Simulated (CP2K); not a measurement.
**C8H18O (1-octanol): a chain of runs**

Aim: a geometry optimisation (singlet C8H18O, AM1), then energy and gradient (triplet C8H18O, AM1), then a structure relaxation (triplet C8H18O, AM1) of C8H18O. 

Program for the calculation: CP2K 2026.2.

1 further run of the same task is left out (set aside as unsound or not needed).

**Experimental background.**

CRC Handbook of Chemistry and Physics quotes, for the gas at 298.15 K: heat of formation -85 kcal/mol.

The runs below are set against these values where they give the same quantity.

## (1) The system as given

The species is C8H18O (27 atoms), meant as a singlet with charge 0. As SMILES, `CCCCCCCCO`. Geometry: relaxed at GFN2-xTB. This is one conformer, not always the lowest. The run starts from this shape.

Some bond lengths: C1–C2 1.524 Å, C2–C3 1.529 Å, C3–C4 1.528 Å, C4–C5 1.528 Å, C5–C6 1.528 Å, C6–C7 1.528 Å, C7–C8 1.530 Å, C8–O9 1.408 Å, C1–H10 1.087 Å, C1–H11 1.088 Å, C1–H12 1.088 Å, C2–H13 1.093 Å, C2–H14 1.093 Å, C3–H15 1.093 Å, C3–H16 1.093 Å, C4–H17 1.093 Å. Some angles: C1–C2–C3 113.3°, C2–C3–C4 113.4°, C3–C4–C5 111.4°, C4–C5–C6 113.6°, C5–C6–C7 113.4°, C6–C7–C8 111.6°, C7–C8–O9 113.1°, C1–C2–H13 108.7°, C1–C2–H14 109.4°, C3–C2–H13 108.5°.

## (2) A structure relaxation at AM1 (run 1)

The input, molecule.xyz:

```xyz
27

C     -2.236770    -2.619120    -1.001900
C     -2.446610    -1.297200    -1.731670
C     -2.121650    -0.074300    -0.873120
C     -0.635340     0.062210    -0.547640
C     -0.347710     1.351570     0.219770
C      1.139290     1.591100     0.478920
C      1.748420     0.606500     1.475630
C      3.221560     0.916850     1.745760
O      4.025650     0.827530     0.593870
H     -1.188120    -2.770750    -0.759590
H     -2.562650    -3.449750    -1.624390
H     -2.810750    -2.638120    -0.077790
H     -3.490940    -1.232510    -2.046850
H     -1.829070    -1.278240    -2.632810
H     -2.691300    -0.127810     0.057980
H     -2.446900     0.822810    -1.406260
H     -0.062460     0.062010    -1.478320
H     -0.315890    -0.794580     0.045890
H     -0.738360     2.194120    -0.356500
H     -0.881240     1.330740     1.173270
H      1.269870     2.602270     0.871610
H      1.689350     1.533070    -0.462530
H      1.669320    -0.413250     1.089880
H      1.204280     0.651930     2.421100
H      3.333380     1.945710     2.096920
H      3.601970     0.241260     2.528070
H      3.902670    -0.044060     0.200710
```

The input, qs.inp:

```
&FORCE_EVAL
  METHOD QUICKSTEP
  &DFT
    &QS
      METHOD AM1
      EPS_DEFAULT 1.0E-10
      &SE
        &COULOMB
          CUTOFF [angstrom] 50
          RC_RANGE [angstrom] 0
        &END COULOMB
        &EXCHANGE
          CUTOFF [angstrom] 50
          RC_RANGE [angstrom] 0
        &END EXCHANGE
      &END SE
    &END QS
    &POISSON
      PERIODIC NONE
      POISSON_SOLVER ANALYTIC
    &END POISSON
    &SCF
      SCF_GUESS ATOMIC
      EPS_SCF 1.0E-06
      MAX_SCF 150
      ADDED_MOS 2
      &DIAGONALIZATION
        ALGORITHM STANDARD
      &END DIAGONALIZATION
      &MIXING
        METHOD DIRECT_P_MIXING
        ALPHA 0.4
      &END MIXING
    &END SCF
    &PRINT
      &MOMENTS
        PERIODIC F
        REFERENCE COM
        MAX_MOMENT 1
      &END MOMENTS
      &MULLIKEN OFF
      &END MULLIKEN
      &HIRSHFELD OFF
      &END HIRSHFELD
    &END PRINT
  &END DFT
  &SUBSYS
    &CELL
      ABC 15.5 14.1 13.2
      PERIODIC NONE
    &END CELL
    &TOPOLOGY
      COORD_FILE_NAME molecule.xyz
      COORD_FILE_FORMAT XYZ
      &CENTER_COORDINATES
      &END CENTER_COORDINATES
    &END TOPOLOGY
  &END SUBSYS
&END FORCE_EVAL

&MOTION
  &GEO_OPT
    OPTIMIZER BFGS
    MAX_ITER 100
    MAX_FORCE 4.5E-04
    RMS_FORCE 3.0E-04
  &END GEO_OPT
  &PRINT
    &TRAJECTORY
      &EACH
        GEO_OPT 1
      &END EACH
    &END TRAJECTORY
    &FORCES ON
      &EACH
        GEO_OPT 1
      &END EACH
    &END FORCES
    &RESTART OFF
    &END RESTART
    &RESTART_HISTORY OFF
    &END RESTART_HISTORY
  &END PRINT
&END MOTION

&GLOBAL
  PROJECT qs
  RUN_TYPE GEO_OPT
  PRINT_LEVEL LOW
&END GLOBAL
```

Command:

```bash
$ OMP_NUM_THREADS=1 cp2k.psmp -i qs.inp > qs.out 2>&1
```

The log of the run:

```text
CP2K| version string:                                       CP2K version 2026.2
[...]
 GLOBAL| Method name                                                        CP2K
[...]
 GLOBAL| Run type                                                        GEO_OPT
[...]
                             - Atoms:                                         27
[...]
                             - Spherical basis functions:                     54
[...]
 Number of electrons:                                                         56
[...]
     1 P_Mix/Diag. 0.40E+00    0.0     0.82781809       -41.3562805782 -4.14E+01
[...]
  *** SCF run converged in    15 steps ***
[...]
 ENERGY| Total FORCE_EVAL ( QS ) energy [hartree]            -58.596603353503468
[...]
 OPT| Step number                                                              0
[...]
 OPT| Total energy [hartree]                                      -58.5966033535
[...]
 OPT| Step number                                                             29
[...]
 OPT| Total energy [hartree]                                      -58.6073276782
[...]
     9 DIIS/Diag.  0.13E-06    0.0     0.00000018       -58.6073297668 -1.68E-12
  *** SCF run converged in     9 steps ***
  Core-core repulsion energy [eV]:                           6505.23778622429199
  Core Hamiltonian energy [eV]:                             -2451.79941972650840
  Two-electron integral energy [eV]:                       -11296.44982718087522
  Electronic energy [eV]:                                   -8100.02433331694647
  Total energy [eV]:                                        -1594.78654709265334
  Atomic reference energy [eV]:                              1590.29662481177593
  Heat of formation [kcal/mol]:                              -103.54007572313945
[...]
 ENERGY| Total FORCE_EVAL ( QS ) energy [hartree]            -58.607329766817656
[...]
```

It took 2.3 s on 1 thread of Arm Neoverse N1, shared host; peak memory 0.14 GiB.

Steps, from the record of the run:

```
step  energy from the first frame kept (eV)  largest force (eV/Å)
   1                                 0.0000                0.6549
   3                                -0.0268                0.2115
   5                                -0.0323                0.0545
   7                                -0.0355                0.0415
   9                                -0.0361                0.0293
  11                                -0.0368                0.0191
  13                                -0.0373                0.0240
  15                                -0.0377                0.0132
  17                                -0.0380                0.0124
  19                                -0.0383                0.0193
  21                                -0.0390                0.0223
  23                                -0.0399                0.0220
  25                                -0.0405                0.0201
  27                                -0.0409                0.0116
  29                                -0.0410                0.0148
  31                                -0.0411                0.0080
```

After the run. Some bond lengths: C1–C2 1.507 Å, C2–C3 1.515 Å, C3–C4 1.514 Å, C4–C5 1.514 Å, C5–C6 1.513 Å, C6–C7 1.513 Å, C7–C8 1.519 Å, C8–O9 1.415 Å, C1–H10 1.117 Å, C1–H11 1.117 Å, C1–H12 1.117 Å, C2–H13 1.123 Å, C2–H14 1.122 Å, C3–H15 1.122 Å, C3–H16 1.123 Å, C4–H17 1.122 Å. Some angles: C1–C2–C3 112.6°, C2–C3–C4 112.4°, C3–C4–C5 111.1°, C4–C5–C6 112.6°, C5–C6–C7 112.6°, C6–C7–C8 111.7°, C7–C8–O9 112.9°, C1–C2–H13 109.1°, C1–C2–H14 109.6°, C3–C2–H13 108.8°.

## (3) The triplet: energy and gradient at AM1 (run 2)

The input, molecule.xyz:

```xyz
27

C      5.255571     4.881417     5.693687
C      5.103859     6.175506     4.936220
C      5.392152     7.389753     5.794266
C      6.874960     7.594979     6.023312
C      7.130650     8.809602     6.890548
C      8.604989     9.053793     7.129824
C      9.193860     8.101872     8.147845
C     10.672692     8.365434     8.373165
O     11.445072     8.210102     7.197725
H      6.302516     4.759176     6.063493
H      5.012797     4.014498     5.032898
H      4.568861     4.856522     6.574461
H      4.054513     6.250759     4.543986
H      5.788839     6.173337     4.047387
H      4.870278     7.284204     6.781926
H      4.970362     8.301021     5.292445
H      7.393090     7.722204     5.036113
H      7.310661     6.683021     6.510137
H      6.690158     9.713220     6.390243
H      6.604104     8.686518     7.873761
H      8.746827    10.107184     7.491051
H      9.173056     8.957003     6.166345
H      9.052498     7.043967     7.802130
H      8.657413     8.209990     9.126446
H     10.849428     9.430966     8.682614
H     11.062570     7.678446     9.172963
H     11.249620     7.336473     6.839017
```

The input, calc.inp:

```
&GLOBAL
   PROJECT calc
   RUN_TYPE ENERGY_FORCE
   PRINT_LEVEL MEDIUM
&END GLOBAL

&FORCE_EVAL
   METHOD QUICKSTEP
   &DFT
      MULTIPLICITY 3
      UKS T
      # Quickstep
      &QS
         METHOD AM1
         EPS_DEFAULT 1.0E-10
         &SE
            &COULOMB
               CUTOFF [angstrom] 50
               RC_RANGE [angstrom] 0
            &END COULOMB
            &EXCHANGE
               CUTOFF [angstrom] 50
               RC_RANGE [angstrom] 0
            &END EXCHANGE
         &END SE
      &END QS
      &POISSON
         PERIODIC NONE
         POISSON_SOLVER ANALYTIC
      &END POISSON
      # self-consistent field
      &SCF
         SCF_GUESS ATOMIC
         EPS_SCF 1.0E-06
         MAX_SCF 50
         &OT
            MINIMIZER DIIS
            PRECONDITIONER FULL_SINGLE_INVERSE
         &END OT
         &OUTER_SCF
            EPS_SCF 1.0E-06
            MAX_SCF 10
         &END OUTER_SCF
      &END SCF
      # extra output
      &PRINT
         &MOMENTS
            PERIODIC F
            REFERENCE COM
            MAX_MOMENT 1
         &END MOMENTS
         &MO_CUBES
            NLUMO 3
            NHOMO -1
            WRITE_CUBE F
         &END MO_CUBES
         &HIRSHFELD OFF
         &END HIRSHFELD
      &END PRINT
   &END DFT
   &SUBSYS
      &CELL
         ABC 15.4 14.1 13.1
         PERIODIC NONE
      &END CELL
      &TOPOLOGY
         COORD_FILE_NAME molecule.xyz
         COORD_FILE_FORMAT XYZ
         &CENTER_COORDINATES
         &END CENTER_COORDINATES
      &END TOPOLOGY
   &END SUBSYS
   &PRINT
      &FORCES ON
      &END FORCES
   &END PRINT
&END FORCE_EVAL
```

Command:

```bash
$ OMP_NUM_THREADS=1 cp2k.psmp -i calc.inp > calc.out 2>&1
```

The log of the run:

```text
CP2K| version string:                                       CP2K version 2026.2
[...]
 GLOBAL| Method name                                                        CP2K
[...]
 GLOBAL| Run type                                                   ENERGY_FORCE
[...]
                             - Atoms:                                         27
[...]
                             - Spherical basis functions:                     54
[...]
 Number of electrons:                                                         29
[...]
     1 OT DIIS     0.80E-01    0.0     0.10321588       -43.4745668927 -4.35E+01
[...]
    37 OT DIIS     0.80E-01    0.0     0.00000081       -58.3599134590 -2.70E-09
  *** SCF run converged in    37 steps ***
  Core-core repulsion energy [eV]:                           6505.23796402875541
  Core Hamiltonian energy [eV]:                             -2443.01893130630106
  Two-electron integral energy [eV]:                       -11300.54607938388835
  Electronic energy [eV]:                                   -8093.29197099824523
  Total energy [eV]:                                        -1588.05400696948891
  Atomic reference energy [eV]:                              1590.29662481177593
  Heat of formation [kcal/mol]:                                51.71600011817895
[...]
 SE_DIPOLE| Moment [Debye]          1.93129802       1.01254817      -1.86935636
 SE_DIPOLE| Derivative [a.u.]       0.00000000       0.00000000       0.00000000
 *** WARNING in qs_scf_post_se.F:140 :: Printing of MO cube files not ***
 *** implemented for Semi-Empirical method.                           ***
 ENERGY| Total FORCE_EVAL ( QS ) energy [hartree]            -58.359913460302266
[...]
```

Wall time 3 s (1 thread of Arm Neoverse N1, shared host); peak memory 0.14 GiB.

## (4) The triplet: a geometry optimisation at AM1 (run 3)

molecule.xyz is that of step 3.

The input, run.inp:

```
&GLOBAL
 PROJECT_NAME run
 RUN_TYPE GEO_OPT
 PRINT_LEVEL LOW
&END GLOBAL
&FORCE_EVAL
 METHOD QUICKSTEP
 &DFT
  MULTIPLICITY 3
  UKS T
  &QS
   METHOD AM1
   EPS_DEFAULT 1.0E-10
   &SE
    &COULOMB
     CUTOFF [angstrom] 50
     RC_RANGE [angstrom] 0
    &END COULOMB
    &EXCHANGE
     CUTOFF [angstrom] 50
     RC_RANGE [angstrom] 0
    &END EXCHANGE
   &END SE
  &END QS
  &POISSON
   PERIODIC NONE
   POISSON_SOLVER ANALYTIC
  &END POISSON
  &SCF
   SCF_GUESS ATOMIC
   EPS_SCF 1.0E-06
   MAX_SCF 50
   &OT
    MINIMIZER DIIS
    PRECONDITIONER FULL_SINGLE_INVERSE
   &END OT
   &OUTER_SCF
    EPS_SCF 1.0E-06
    MAX_SCF 10
   &END OUTER_SCF
  &END SCF
  &PRINT
   &MOMENTS
    PERIODIC F
    REFERENCE COM
    MAX_MOMENT 1
   &END MOMENTS
   &MULLIKEN OFF
   &END MULLIKEN
   &HIRSHFELD OFF
   &END HIRSHFELD
  &END PRINT
 &END DFT
 &SUBSYS
  &CELL
   ABC 15.4 14.1 13.1
   PERIODIC NONE
  &END CELL
  &TOPOLOGY
   COORD_FILE_NAME molecule.xyz
   COORD_FILE_FORMAT XYZ
   &CENTER_COORDINATES
   &END CENTER_COORDINATES
  &END TOPOLOGY
 &END SUBSYS
&END FORCE_EVAL
&MOTION
 &GEO_OPT
  OPTIMIZER BFGS
  MAX_ITER 100
  MAX_FORCE 4.5E-04
  RMS_FORCE 3.0E-04
 &END GEO_OPT
 &PRINT
  &TRAJECTORY
   &EACH
    GEO_OPT 1
   &END EACH
  &END TRAJECTORY
  &FORCES ON
   &EACH
    GEO_OPT 1
   &END EACH
  &END FORCES
  &RESTART OFF
  &END RESTART
  &RESTART_HISTORY OFF
  &END RESTART_HISTORY
 &END PRINT
&END MOTION
```

Command:

```bash
$ OMP_NUM_THREADS=1 cp2k.psmp -i run.inp -o run.out
```

The log of the run:

```text
CP2K| version string:                                       CP2K version 2026.2
 CP2K| Input file name                                                   run.inp

[... 226 lines left out ...]
  Heat of formation [kcal/mol]:                                16.14724340193106
[... 566 lines left out ...]
  Total energy [eV]:                                        -1591.28502933481695
[... 549 lines left out ...]
 SE_DIPOLE| Dipole type                                             non-periodic
[... 567 lines left out ...]
  outer SCF loop converged in   1 iterations or   17 steps
[... 522 lines left out ...]
 write_final_structure: Done!
[... 27 lines left out ...]
 -------------------------------------------------------------------------------
```

Wall time 47 s (1 thread of Arm Neoverse N1, shared host); peak memory 0.14 GiB.

The run stopped without converging.

## (5) Results

| quantity | value |
| --- | --- |
| run 1, AM1: total energy at the end | -58.60733 Eh |
| run 1, AM1: dipole moment | 1.63 D |
| run 1, AM1: heat of formation | -103.5 kcal/mol |
| triplet, run 2: total energy | -58.35991 Eh |
| triplet, run 2: dipole moment | 2.87 D |
| triplet, run 2: heat of formation at this unrelaxed shape | 51.7 kcal/mol |
| triplet, run 2: largest force on an atom | 12.025 eV/Å |
| triplet, run 3 | no result (not converged) |

The optimisation (run 1, AM1) took 30 steps. The measured heat of formation at 298 K is -85.0 kcal/mol (CRC Handbook of Chemistry and Physics); the method is off by -18.5 kcal/mol. 1 of the 3 runs did not end normally.
